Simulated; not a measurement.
# Al3Ni2: substituted relatives, part 3 of 4

What happens to the structure of Al3Ni2 under Ni → Pd; Al → B, Ni → Pt? Each swap replaces an element on all its sites; cell and atoms are relaxed again.

DFT PBEsol, scalar-relativistic, plane waves, PAW. The steps go on from the part before.

### 8 A loose first relaxation (B3Pt2)

Contents of input.yaml:

```yaml
crystal:
  lattice:
    - [3.6198806034, 0.0, 0.0]
    - [-1.8099403017, 3.1349085612, 0.0]
    - [0.0, 0.0, 4.3942213511]
  atoms:
    - { symbol: B, position: [0.0, 0.0, 0.0] }
    - { symbol: B, position: [0.3333333333, 0.6666666667, 0.6477829058] }
    - { symbol: B, position: [0.6666666667, 0.3333333333, 0.3522170942] }
    - { symbol: Pt, position: [0.3333333333, 0.6666666667, 0.1455709069] }
    - { symbol: Pt, position: [0.6666666667, 0.3333333333, 0.8544290931] }
basis:
  ecutwfc: 420
kpoints:
  mp_grid: { grid: [6, 6, 4] }
hamiltonian:
  xc: pbesol
scf:
  occupations: { method: gaussian, width: 0.1 }
output:
  forces: true
  stress: true
  eigenvalues: true
relax:
  adjacent_minimum: "off"
  f_tol: 0.05
  max_steps: 60
  cell: { stress_tol: 0.5 }
```

Launch:

```console
> dft run input.yaml --threads 1 --pin off --max-ram 2560MiB --backend cpu --events-out ev --progress --plain --runs-dir out
```

What it wrote:

```text
Warning: RAYON_NUM_THREADS=1 ignored (pool sized by the plan → 1); use --threads N
Engine: dft, x86_64-unknown-linux-gnu
Pseudopotentials: kind: paw
Pseudopotential: B, paw, valence charge 3, recommended cutoff 420 eV (normal), B.paw
Pseudopotential: Pt, paw, valence charge 18, recommended cutoff 420 eV (normal), Pt.paw
Functional definition: PBEsol
  exchange = pbesol_x
  correlation = pbesol_c
Crystal: 5 atoms, lattice volume = 49.866 Å³
Basis set: ecut = 420 eV, 975 PW (Γ), exchange–correlation on 50×50×60 points (8 copies of the dense FFT grid, shifted against one another)
Bands: 28, of which v1, the nominal top of the filled ones, is band 23 counted from 1 (22 counted from 0)
Symmetry: 12 space group operations
Space group: P-3m1 (ITA 164), of the structure as read, at distance tolerance 3.7e-5 Å
k-points: 24 of 144
Non-local potential: B, projectors of the file, l = 0: 2, l = 1: 2, l = 2: 1
Non-local potential: Pt, projectors of the file, l = 0: 3, l = 1: 2, l = 2: 2, l = 3: 1
PAW form: soft (Blöchl's): semilocal exchange-correlation on the pseudo side does not see the compensation charge
PAW frozen core: B, regenerated for the run's functional, and the local potential with it (the file was generated under x = pbe(κ = 0.804, μ = 0.2195149727645171), c = pbe(β = 0.06672455060314922))
PAW frozen core: Pt, regenerated for the run's functional, and the local potential with it (the file was generated under x = pbe(κ = 0.804, μ = 0.2195149727645171), c = pbe(β = 0.06672455060314922))
PAW one-centre angular grid: B, 110 points (default); XC on 64 Gauss nodes
PAW one-centre angular grid: Pt, 590 points (default); XC on 64 Gauss nodes
Initial density: superposition of atomic densities (neutral atoms: chi_scale 0, normalization atom), corrected by the library's trained network
Initial wavefunctions: pseudopotential atomic-orbital guess
Functional: x = pbesol(κ = 0.804, μ = 0.12345679012345678), c = pbesol(β = 0.046)
SCF iter   1: F=—  HF=-25221.576080 eV  |F-HF|=—  |Δ(HF+E_count)|=         —  Δρ=1.38e-2  dr2=1.17e-1  ethr=1.77e-3  ⟨swp⟩=5.8  Hψ=2899  notcnv=0
preconditioner: auto → LDOS  [insulator: Δε(μ)=0.122 eV  Ē_g=9.815 eV  σ=0.100 eV  W_gap=0.53  n_scr=20 (ndim 8)  ℏωp=28.3 eV  f_vac=0.010  D(μ)=0.70/eV (n_scr^D=2)  ε∞_Penn≈9.3  β→1.0]
SCF iter   2: F=—  HF=-25221.581161 eV  |F-HF|=—  |Δ(HF+E_count)|=   5.08e-3  Δρ=1.16e-2  dr2=1.36e-1  ethr=2.59e-4  ⟨swp⟩=2.0  Hψ=1289  notcnv=0  defer=31
preconditioner: auto → Resta (q_TF=auto, 2.682 Å⁻¹)  ε∞=9.6  [insulator: Δε(μ)=0.129 eV  Ē_g=9.659 eV  σ=0.100 eV  W_gap=0.57  n_scr=20 (ndim 8)  ℏωp=28.3 eV  f_vac=0.007  D(μ)=0.75/eV (n_scr^D=2)  ε∞_Penn≈9.6  β→0.5]
SCF iter   3: F=—  HF=-25221.551084 eV  |F-HF|=—  |Δ(HF+E_count)|=   3.01e-2  Δρ=2.90e-3  dr2=1.64e-3  ethr=2.59e-4  ⟨swp⟩=2.0  Hψ=1063  notcnv=0  defer=31
SCF iter   4: F=—  HF=-25221.550877 eV  |F-HF|=—  |Δ(HF+E_count)|=   2.07e-4  Δρ=3.01e-4  dr2=6.42e-5  ethr=3.65e-6  ⟨swp⟩=2.1  Hψ=1062  notcnv=0  defer=28
SCF iter   5: F=—  HF=-25221.550890 eV  |F-HF|=—  |Δ(HF+E_count)|=   1.28e-5  Δρ=1.10e-4  dr2=8.29e-6  ethr=1.43e-7  ⟨swp⟩=2.1  Hψ=996  notcnv=0  defer=28
SCF iter   6: F=—  HF=-25221.550892 eV  |F-HF|=—  |Δ(HF+E_count)|=   2.53e-6  Δρ=3.74e-5  dr2=8.94e-7  ethr=1.84e-8  ⟨swp⟩=2.0  Hψ=961  notcnv=0  defer=28
SCF iter   7: F=-25221.550892 eV  HF=-25221.550892 eV  |F-HF|=5.72e-9  |Δ(HF+E_count)|=   2.40e-7  Δρ=7.54e-6  dr2=1.53e-8  ethr=2.22e-10  ⟨swp⟩=9.6  Hψ=3256  notcnv=0
SCF 1 converged in 7 iterations: F = -25221.550892 eV  dr2 = 1.53e-8
relax step   1: F+E_penalty+E_count = -25221.55089228 eV  Δ(F+E_penalty+E_count) = +0.000e0 eV  max|allowed force component| = 7.185e0 eV/Å  Δτ_max = 0.0000 Å  P = +43.822 GPa  Ω = 49.866 Å³  (7 SCF iters, dr2 threshold 1.00e-7 eV, accepted)
Crystal: 5 atoms, lattice volume = 55.938 Å³
Basis set: ecut = 420 eV, 1107 PW (Γ), exchange–correlation on 50×50×60 points (8 copies of the dense FFT grid, shifted against one another)
Initial density: handed on by an earlier stage of this run
Initial wavefunctions: those handed on with the density
iter 1 solved again at ethr=1.14e-3 eV; its pass at ethr=3.10e-3 eV (dr2=5.15e-1 eV) is discarded
SCF iter   1: F=—  HF=-25223.317647 eV  |F-HF|=—  |Δ(HF+E_count)|=         —  Δρ=3.22e-2  dr2=5.21e-1  ethr=1.14e-3  ⟨swp⟩=1.0  Hψ=3813  notcnv=0
preconditioner: auto → LDOS  [metal: Δε(μ)=0.093 eV  Ē_g=8.718 eV  σ=0.100 eV  W_gap=0.42  n_scr=20 (ndim 8)  ℏωp=26.7 eV  f_vac=0.014  D(μ)=1.19/eV (n_scr^D=8)  β→1.0]
SCF iter   2: F=—  HF=-25223.251521 eV  |F-HF|=—  |Δ(HF+E_count)|=   6.61e-2  Δρ=1.72e-2  dr2=2.91e-1  ethr=1.14e-3  ⟨swp⟩=2.0  Hψ=1152  notcnv=0
preconditioner: auto → Resta (q_TF=auto, 2.631 Å⁻¹)  ε∞=10.9  [insulator: Δε(μ)=0.334 eV  Ē_g=8.501 eV  σ=0.100 eV  W_gap=0.81  n_scr=20 (ndim 8)  ℏωp=26.7 eV  f_vac=0.010  D(μ)=0.59/eV (n_scr^D=0)  ε∞_Penn≈10.9  β→0.5]
SCF iter   3: F=—  HF=-25223.189495 eV  |F-HF|=—  |Δ(HF+E_count)|=   6.20e-2  Δρ=4.46e-3  dr2=9.20e-3  ethr=6.47e-4  ⟨swp⟩=2.2  Hψ=1125  notcnv=0  defer=26
SCF iter   4: F=—  HF=-25223.187407 eV  |F-HF|=—  |Δ(HF+E_count)|=   2.09e-3  Δρ=8.74e-4  dr2=6.77e-4  ethr=2.04e-5  ⟨swp⟩=2.1  Hψ=982  notcnv=0  defer=26
SCF iter   5: F=—  HF=-25223.187238 eV  |F-HF|=—  |Δ(HF+E_count)|=   1.69e-4  Δρ=1.98e-4  dr2=5.11e-5  ethr=1.50e-6  ⟨swp⟩=2.0  Hψ=983  notcnv=0  defer=26
SCF iter   6: F=—  HF=-25223.187243 eV  |F-HF|=—  |Δ(HF+E_count)|=   5.32e-6  Δρ=7.56e-5  dr2=4.93e-6  ethr=1.13e-7  ⟨swp⟩=2.0  Hψ=979  notcnv=0  defer=26
SCF iter   7: F=-25223.187246 eV  HF=-25223.187246 eV  |F-HF|=9.65e-8  |Δ(HF+E_count)|=   2.57e-6  Δρ=1.83e-5  dr2=2.03e-7  ethr=1.11e-9  ⟨swp⟩=9.5  Hψ=3166  notcnv=0
SCF 2 converged in 7 iterations: F = -25223.187246 eV  dr2 = 2.03e-7
relax step   2: F+E_penalty+E_count = -25223.18724575 eV  Δ(F+E_penalty+E_count) = -1.636e0 eV  max|allowed force component| = 1.082e0 eV/Å  Δτ_max = 0.1499 Å  P = -3.721 GPa  Ω = 55.938 Å³  energy of the carried Pulay correction = -6.069e-3 eV  (7 SCF iters, dr2 threshold 5.00e-7 eV, accepted)
Crystal: 5 atoms, lattice volume = 55.505 Å³
Basis set: ecut = 420 eV, 1095 PW (Γ), exchange–correlation on 50×50×60 points (8 copies of the dense FFT grid, shifted against one another)
iter 1 solved again at ethr=2.87e-5 eV; its pass at ethr=3.10e-3 eV (dr2=1.29e-2 eV) is discarded
SCF iter   1: F=—  HF=-25223.344018 eV  |F-HF|=—  |Δ(HF+E_count)|=         —  Δρ=6.02e-3  dr2=1.05e-2  ethr=2.87e-5  ⟨swp⟩=1.8  Hψ=3451  notcnv=0
preconditioner: auto → Resta (q_TF=auto, 2.635 Å⁻¹)  ε∞=10.7  [insulator: Δε(μ)=0.304 eV  Ē_g=8.610 eV  σ=0.100 eV  W_gap=0.80  n_scr=20 (ndim 8)  ℏωp=26.8 eV  f_vac=0.009  D(μ)=0.64/eV (n_scr^D=2)  ε∞_Penn≈10.7]
SCF iter   2: F=—  HF=-25223.342217 eV  |F-HF|=—  |Δ(HF+E_count)|=   1.80e-3  Δρ=3.17e-3  dr2=2.09e-3  ethr=2.32e-5  ⟨swp⟩=2.1  Hψ=909  notcnv=0
SCF iter   3: F=—  HF=-25223.341876 eV  |F-HF|=—  |Δ(HF+E_count)|=   3.40e-4  Δρ=8.29e-4  dr2=2.46e-4  ethr=4.64e-6  ⟨swp⟩=1.4  Hψ=789  notcnv=0
SCF iter   4: F=—  HF=-25223.341836 eV  |F-HF|=—  |Δ(HF+E_count)|=   4.05e-5  Δρ=1.50e-4  dr2=6.13e-6  ethr=5.47e-7  ⟨swp⟩=2.5  Hψ=1000  notcnv=0
SCF iter   5: F=-25223.341837 eV  HF=-25223.341837 eV  |F-HF|=1.39e-7  |Δ(HF+E_count)|=   8.63e-7  Δρ=2.23e-5  dr2=2.85e-7  ethr=1.11e-9  ⟨swp⟩=3.5  Hψ=2981  notcnv=0
SCF 3 converged in 5 iterations: F = -25223.341837 eV  dr2 = 2.85e-7
relax step   3: F+E_penalty+E_count = -25223.34183681 eV  Δ(F+E_penalty+E_count) = -1.546e-1 eV  max|allowed force component| = 7.335e-1 eV/Å  Δτ_max = 0.0229 Å  P = -3.004 GPa  Ω = 55.505 Å³  energy of the carried Pulay correction = -5.659e-3 eV  (5 SCF iters, dr2 threshold 5.00e-7 eV, accepted)
[... from here on, the SCF cycles and remarks between the steps are left out ...]
relax step   4: F+E_penalty+E_count = -25223.75264819 eV  Δ(F+E_penalty+E_count) = -4.108e-1 eV  max|allowed force component| = 3.725e-1 eV/Å  Δτ_max = 0.0903 Å  P = -0.044 GPa  Ω = 54.393 Å³  energy of the carried Pulay correction = -4.592e-3 eV  (6 SCF iters, dr2 threshold 5.00e-7 eV, accepted)
relax step   5: F+E_penalty+E_count = -25224.04688532 eV  Δ(F+E_penalty+E_count) = -2.942e-1 eV  max|allowed force component| = 3.094e-1 eV/Å  Δτ_max = 0.0826 Å  P = -1.190 GPa  Ω = 54.253 Å³  energy of the carried Pulay correction = -4.456e-3 eV  (6 SCF iters, dr2 threshold 5.00e-7 eV, accepted)
relax step   6: F+E_penalty+E_count = -25224.26459005 eV  Δ(F+E_penalty+E_count) = -2.177e-1 eV  max|allowed force component| = 2.508e-1 eV/Å  Δτ_max = 0.0841 Å  P = +0.837 GPa  Ω = 53.391 Å³  energy of the carried Pulay correction = -3.610e-3 eV  (6 SCF iters, dr2 threshold 5.00e-7 eV, accepted)
relax step   7: F+E_penalty+E_count = -25224.36749376 eV  Δ(F+E_penalty+E_count) = -1.029e-1 eV  max|allowed force component| = 3.257e-1 eV/Å  Δτ_max = 0.0649 Å  P = -1.225 GPa  Ω = 53.073 Å³  energy of the carried Pulay correction = -3.294e-3 eV  (6 SCF iters, dr2 threshold 5.00e-7 eV, accepted)
relax step   8: F+E_penalty+E_count = -25224.33293185 eV  Δ(F+E_penalty+E_count) = +3.456e-2 eV  max|allowed force component| = 9.832e-1 eV/Å  Δτ_max = 0.1040 Å  P = +2.381 GPa  Ω = 51.918 Å³  energy of the carried Pulay correction = -2.132e-3 eV  (6 SCF iters, dr2 threshold 5.00e-7 eV, rejected (line search))
relax step   9: F+E_penalty+E_count = -25224.40720750 eV  Δ(F+E_penalty+E_count) = -3.971e-2 eV  max|allowed force component| = 1.895e-1 eV/Å  Δτ_max = 0.0259 Å  P = -0.420 GPa  Ω = 52.519 Å³  energy of the carried Pulay correction = -2.740e-3 eV  (8 SCF iters, accepted)
relax step  10: F+E_penalty+E_count = -25224.40947085 eV  Δ(F+E_penalty+E_count) = -2.263e-3 eV  max|allowed force component| = 7.354e-2 eV/Å  Δτ_max = 0.0137 Å  P = -0.041 GPa  Ω = 52.368 Å³  energy of the carried Pulay correction = -2.588e-3 eV  (5 SCF iters, dr2 threshold 5.00e-7 eV, accepted)
relax step  11: F+E_penalty+E_count = -25224.41013083 eV  Δ(F+E_penalty+E_count) = -6.600e-4 eV  max|allowed force component| = 1.943e-3 eV/Å  Δτ_max = 0.0039 Å  P = +0.257 GPa  Ω = 52.341 Å³  energy of the carried Pulay correction = -2.560e-3 eV  (4 SCF iters, dr2 threshold 3.38e-7 eV, accepted)
relax step  12: F+E_penalty+E_count = -25224.58959578 eV  Δ(F+E_penalty+E_count) = -1.795e-1 eV  max|allowed force component| = 7.077e-2 eV/Å  Δτ_max = 0.0000 Å  P = +4.356 GPa  Ω = 52.341 Å³  stress off target by 1.17e1 GPa  SCF on the basis re-selected at this cell (its energy is not comparable with the rows above)  (6 SCF iters)
relax step  13: F+E_penalty+E_count = -25224.65736655 eV  Δ(F+E_penalty+E_count) = -6.777e-2 eV  max|allowed force component| = 5.850e-1 eV/Å  Δτ_max = 0.0456 Å  P = +0.524 GPa  Ω = 52.930 Å³  energy of the carried Pulay correction = -9.074e-4 eV  (6 SCF iters, dr2 threshold 5.00e-7 eV, accepted)
relax step  14: F+E_penalty+E_count = -25224.68258111 eV  Δ(F+E_penalty+E_count) = -2.521e-2 eV  max|allowed force component| = 1.798e-1 eV/Å  Δτ_max = 0.0166 Å  P = -1.232 GPa  Ω = 52.952 Å³  energy of the carried Pulay correction = -1.031e-3 eV  (6 SCF iters, dr2 threshold 5.00e-7 eV, accepted)
relax step  15: F+E_penalty+E_count = -25224.68967212 eV  Δ(F+E_penalty+E_count) = -7.091e-3 eV  max|allowed force component| = 1.072e-1 eV/Å  Δτ_max = 0.0148 Å  P = +0.406 GPa  Ω = 52.587 Å³  energy of the carried Pulay correction = -6.877e-4 eV  (6 SCF iters, dr2 threshold 5.00e-7 eV, accepted)
relax step  16: F+E_penalty+E_count = -25224.69371071 eV  Δ(F+E_penalty+E_count) = -4.039e-3 eV  max|allowed force component| = 7.756e-2 eV/Å  Δτ_max = 0.0228 Å  P = +0.990 GPa  Ω = 52.441 Å³  energy of the carried Pulay correction = -5.830e-4 eV  (6 SCF iters, dr2 threshold 5.00e-7 eV, accepted)
relax step  17: F+E_penalty+E_count = -25224.69473560 eV  Δ(F+E_penalty+E_count) = -1.025e-3 eV  max|allowed force component| = 3.280e-2 eV/Å  Δτ_max = 0.0025 Å  P = +0.233 GPa  Ω = 52.538 Å³  energy of the carried Pulay correction = -7.121e-4 eV  (6 SCF iters, dr2 threshold 5.00e-7 eV, accepted)
iter 1 solved again at ethr=8.34e-8 eV; its pass at ethr=3.10e-3 eV (dr2=3.75e-5 eV) is discarded
SCF iter   1: F=—  HF=-25224.696850 eV  |F-HF|=—  |Δ(HF+E_count)|=         —  Δρ=2.32e-4  dr2=2.89e-6  ethr=8.34e-8  ⟨swp⟩=3.9  Hψ=4375  notcnv=0
preconditioner: auto → Resta (q_TF=auto, 2.659 Å⁻¹)  ε∞=10.3  [insulator: Δε(μ)=0.199 eV  Ē_g=9.057 eV  σ=0.100 eV  W_gap=0.79  n_scr=22 (ndim 8)  ℏωp=27.6 eV  f_vac=0.000  D(μ)=1.18/eV (n_scr^D=2)  ε∞_Penn≈10.3]
SCF iter   2: F=—  HF=-25224.696849 eV  |F-HF|=—  |Δ(HF+E_count)|=   1.48e-6  Δρ=1.19e-4  dr2=7.21e-7  ethr=6.41e-9  ⟨swp⟩=1.2  Hψ=676  notcnv=0
SCF iter   3: F=—  HF=-25224.696851 eV  |F-HF|=—  |Δ(HF+E_count)|=   2.45e-6  Δρ=6.68e-6  dr2=5.76e-9  ethr=1.60e-9  ⟨swp⟩=2.7  Hψ=1252  notcnv=0
iter 4 did not close the SCF: its close was put off for the readings that it lacked (scf_convergence_deferred on its scf_iter line)
SCF iter   4: F=-25224.696851 eV  HF=-25224.696851 eV  |F-HF|=5.09e-11  |Δ(HF+E_count)|=   3.24e-9  Δρ=6.25e-7  dr2=1.06e-10  ethr=1.28e-11  ⟨swp⟩=2.5  Hψ=1238  notcnv=0
iter 5 did not close the SCF: its close was put off for the readings that it lacked (scf_convergence_deferred on its scf_iter line)
SCF iter   5: F=-25224.696851 eV  HF=-25224.696851 eV  |F-HF|=0.00e0  |Δ(HF+E_count)|=  1.46e-11  Δρ=1.54e-7  dr2=4.49e-12  ethr=1.00e-12  ⟨swp⟩=1.0  Hψ=673  notcnv=0
SCF iter   6: F=-25224.696851 eV  HF=-25224.696851 eV  |F-HF|=3.64e-12  |Δ(HF+E_count)|=  1.46e-11  Δρ=2.28e-8  dr2=1.76e-13  ethr=1.00e-12  ⟨swp⟩=1.0  Hψ=1442  notcnv=0
SCF 18 converged in 6 iterations: F = -25224.696851 eV  dr2 = 1.76e-13
relax step  18: F+E_penalty+E_count = -25224.69685141 eV  Δ(F+E_penalty+E_count) = -2.116e-3 eV  max|allowed force component| = 3.067e-2 eV/Å  Δτ_max = 0.0000 Å  P = +0.246 GPa  Ω = 52.538 Å³  stress off target by 4.31e-1 GPa  SCF on the basis re-selected at this cell (its energy is not comparable with the rows above)  (6 SCF iters)
basis re-selected at this cell: Δ(F+E_penalty+E_count) = -2.116e-3 eV, ΔP = +0.013 GPa vs the last step (what re-selecting the basis moved, of the pressure what is left beyond the Pulay correction that the steps carried, after the strain that the cell walked since its last selection, with what the two solves' SCF thresholds leave and, on support functions, any second-order correction that the steps lacked; it is no measure of the basis error at this ecutwfc). This SCF's stress stands 4.31e-1 GPa from its target on what of the cell is left free (relax.cell.stress_tol is 5.00e-1 GPa) and its largest allowed force component is 3.07e-2 eV/Å (relax.f_tol is 5.00e-2 eV/Å): within both
SCF converged after 6 iterations
Free energy (F): -25224.696851 eV
Harris-Foulkes:  -25224.696851 eV  (|F-HF|=3.64e-12)
Internal energy: -25224.690954 eV  (E = F + TS)
E sigma→0 (E₀):  -25224.693903 eV
Entropy (-TS):   -0.005898 eV (-1.180 meV/atom)
Fermi energy:    18.171312 eV
--- Per-component energies (eV) ---
  E_band       = -390.899958
  E_kinetic    = 1418.593469
  E_local      = -3994.392137  (includes V_loc(G=0)·N_el)
  E_nonlocal   = 437.472133
  E_hartree    = 1528.809653
  E_xc         = -617.048095
  E_vxc        = -719.800307  (∫ρ·V_xc dr)
  E_paw        = -18858.735742  (= ΣΔE_a)
  E_vpaw       = -590.392804  (= ΣTr[D̂ρ^β])
  E_aug_tail   = 0.000379  (compensation charges beyond the density's cutoff)
  E_ewald      = -5140.008709
  E_core_change = 0.618095  (= ΣΔE_core)
  E_smearing   = -0.005898  (= −TS)
  E_closure    = 0.000000  (closes the sum)
  Σ components = -25224.696851   (vs F -25224.696851, Δ=0.00e0)
--- Forces (eV/Å), atoms counted from 1 ---
  atom   1  B      0.00000000    -0.00000000     0.00000000
  atom   2  B     -0.00000000     0.00000000     0.01031689
  atom   3  B      0.00000000    -0.00000000    -0.01031689
  atom   4  Pt    -0.00000000     0.00000000    -0.03066924
  atom   5  Pt     0.00000000    -0.00000000     0.03066924
  max |Σ_I F_I| component: 4.63e-18 eV/Å
--- Stress (GPa, compression-positive) ---
        0.152985       0.000000       0.000000
       -0.000000       0.152985       0.000000
        0.000000       0.000000       0.430988
  P = ⅓ Tr σ = 0.2457 GPa (2.457 kbar)
--- Band table (eV; the first three rows and the last of 24) ---
  k-point 0: bands = ["-81.5430", "-81.5384", "-36.0100", "-35.9193", "-35.6287", "-35.6287", "-35.6121", "-35.6121", "4.2937", "8.0527", "8.8585", "11.9611", "11.9611", "12.6999", "12.7701", "12.7701", "12.9245", "13.4991", "13.4991", "14.8187", "14.8187", "19.4777", "19.4777", "19.5324", "21.8760", "22.2072", "22.2072", "24.4974"]
  k-point 1: bands = ["-81.5430", "-81.5385", "-36.0079", "-35.9214", "-35.6285", "-35.6285", "-35.6123", "-35.6123", "4.5768", "6.9256", "9.5923", "11.7265", "11.7265", "12.6579", "13.2466", "13.2466", "13.3723", "13.4167", "13.4167", "14.7801", "14.7801", "18.8730", "18.8730", "19.3479", "22.1289", "23.0783", "23.0783", "24.3486"]
  k-point 2: bands = ["-81.5429", "-81.5385", "-36.0057", "-35.9236", "-35.6283", "-35.6283", "-35.6126", "-35.6126", "5.1285", "5.9370", "9.9046", "11.5819", "11.5819", "12.6425", "13.3102", "13.3102", "13.8230", "13.8230", "13.8526", "14.5618", "14.5618", "18.4542", "18.4542", "19.1267", "22.4715", "23.6953", "23.6953", "24.1170"]
  k-point 23: bands = ["-81.5381", "-81.5381", "-35.9576", "-35.9576", "-35.6864", "-35.6676", "-35.6676", "-35.6560", "8.5533", "8.5533", "8.8720", "10.6058", "11.2979", "11.2979", "12.5965", "12.7173", "12.7173", "13.2413", "15.6591", "15.6591", "16.3911", "16.3911", "17.6562", "18.0354", "21.5926", "21.5926", "21.6261", "25.9357"]
--- Relaxed structure (16 steps of the walk, 15 accepted, 2 SCFs on fresh bases) ---
  F+E_penalty+E_count = -25224.69685141 eV   max|allowed force component| = 3.067e-2 eV/Å   (the final SCF, on the basis selected at the relaxed cell)
  cell:  # Å, volume = 52.5376 Å³
    - [3.209647041801137, -1.0101823473820656e-32, -2.02036469476413e-33]
    - [-1.6048235209005686, 2.779635875381359, -2.785965563710429e-32]
    - [1.2262738266032871e-32, -4.215316278948802e-32, 5.888780272852787]
  atoms:
    - { symbol: B, position: [5.574946353937556e-34, 4.180137338645627e-34, -5.921607051756358e-20] }
    - { symbol: B, position: [0.33333333333333326, 0.6666666666666665, 0.5590207240833098] }
    - { symbol: B, position: [0.6666666666666665, 0.33333333333333326, 0.44097927591669006] }
    - { symbol: Pt, position: [0.33333333333333326, 0.6666666666666665, 0.20363441679014202] }
    - { symbol: Pt, position: [0.6666666666666665, 0.33333333333333326, 0.7963655832098578] }
```

Wall time 28 s (1 thread of Oxide Virtual Turin-like (Zen 5), shared host); peak memory 0.39 GiB.

Step by step:

| step | E - E(step 1) (eV/cell) | largest force component (eV/Å) | pressure (GPa) | volume (Å³) |
| --- | --- | --- | --- | --- |
| 1 | 0.0000 | 7.1854 | 43.82 | 49.87 |
| 2 | -1.6364 | 1.0824 | -3.72 | 55.94 |
| 3 | -1.7909 | 0.7335 | -3.00 | 55.51 |
| 4 | -2.2018 | 0.3725 | -0.04 | 54.39 |
| 5 | -2.4960 | 0.3094 | -1.19 | 54.25 |
| 6 | -2.7137 | 0.2508 | 0.84 | 53.39 |
| 7 | -2.8166 | 0.3257 | -1.23 | 53.07 |
| 8 | -2.7820 | 0.9832 | 2.38 | 51.92 |
| 9 | -2.8563 | 0.1895 | -0.42 | 52.52 |
| 10 | -2.8586 | 0.0735 | -0.04 | 52.37 |
| 11 | -2.8592 | 0.0019 | 0.26 | 52.34 |
| 12 | -3.0387 | 0.0708 | 4.36 | 52.34 |
| 13 | -3.1065 | 0.5850 | 0.52 | 52.93 |
| 14 | -3.1317 | 0.1798 | -1.23 | 52.95 |
| 15 | -3.1388 | 0.1072 | 0.41 | 52.59 |
| 16 | -3.1428 | 0.0776 | 0.99 | 52.44 |
| 17 | -3.1438 | 0.0328 | 0.23 | 52.54 |
| 18 | -3.1460 | 0.0307 | 0.25 | 52.54 |

Step 1 is the start. Steps 12, 18 each repeat the geometry before them on a plane-wave basis chosen anew, so the energy can jump there without any move. Step 8 was tried and not accepted.

|  | before | after | change |
| --- | --- | --- | --- |
| a (Å) | 3.620 | 3.210 | -11.3 % |
| b (Å) | 3.620 | 3.210 | -11.3 % |
| c (Å) | 4.394 | 5.889 | +34.0 % |
| volume (Å³/atom) | 9.97 | 10.51 | +5.4 % |
| shortest distance (Å) | 2.186 | 1.979 | -9.4 % |
| space group (0.01 Å) | P-3m1 | P-3m1 | same |

The run keeps the 12 symmetry operations of the start, so it could not have lowered the symmetry.

(Part 3 of 4 ends here.)
